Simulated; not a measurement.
# Rb2TmCuCl6, space group Fm-3m: a conversion between chain and input file

Computed with the Python package of the program (0.2.0).

`input.yaml`
```yaml
crystal:
  lattice:
    - [0.0, 5.179004, 5.179004]
    - [5.179004, 0.0, 5.179004]
    - [5.179004, 5.179004, 0.0]
  atoms:
    - { symbol: Rb, position: [0.75, 0.75, 0.75] }
    - { symbol: Rb, position: [0.25, 0.25, 0.25] }
    - { symbol: Tm, position: [0.0, 0.0, 0.0] }
    - { symbol: Cu, position: [0.5, 0.5, 0.5] }
    - { symbol: Cl, position: [0.748511, 0.251489, 0.251489] }
    - { symbol: Cl, position: [0.251489, 0.251489, 0.748511] }
    - { symbol: Cl, position: [0.251489, 0.748511, 0.748511] }
    - { symbol: Cl, position: [0.251489, 0.748511, 0.251489] }
    - { symbol: Cl, position: [0.748511, 0.251489, 0.748511] }
    - { symbol: Cl, position: [0.748511, 0.748511, 0.251489] }
kpoints:
  mp_grid: { grid: [4, 4, 4] }
hamiltonian:
  xc: pbesol
scf:
  occupations: { method: gaussian, width: 0.15 }
output:
  forces: true
  stress: true
  eigenvalues: true
total_charge: 1
relax:
  f_tol: 0.01
```

`rb2tmcucl6.py`:
```python
"""Turn an input file for Rb2TmCuCl6 into a chain of calls."""

import dft

calc = dft.Calculation.from_yaml("input.yaml")
print(calc.to_python())
```

```console
$ python rb2tmcucl6.py
(
    az.Lattice.of(((0.0, 5.179004, 5.179004), (5.179004, 0.0, 5.179004), (5.179004, 5.179004, 0.0)))
    .atom("Rb", (0.75, 0.75, 0.75))
    .atom("Rb", (0.25, 0.25, 0.25))
    .atom("Tm", (0.0, 0.0, 0.0))
    .atom("Cu", (0.5, 0.5, 0.5))
    .atom("Cl", (0.748511, 0.251489, 0.251489))
    .atom("Cl", (0.251489, 0.251489, 0.748511))
    .atom("Cl", (0.251489, 0.748511, 0.748511))
    .atom("Cl", (0.251489, 0.748511, 0.251489))
    .atom("Cl", (0.748511, 0.251489, 0.748511))
    .atom("Cl", (0.748511, 0.748511, 0.251489))
    .calculation()
    .kpoints(4, 4, 4)
    .functional("pbesol")
    .charge(1.0)
    .occupations(method="gaussian", width=0.15)
    .relax(force_tolerance=0.01)
    .forces()
    .stress()
    .band_table(publish=True)
)
```

The input is only written out: it wasn't run, and its settings aren't tested. The structure comes from a database and needn't be a stable phase.

Timing: the run behind this (10 atoms in its input) took 0.5 s on one thread of Intel Xeon Platinum 8259CL (Skylake/Cascade Lake). The host was shared with other jobs. The program was a development build.
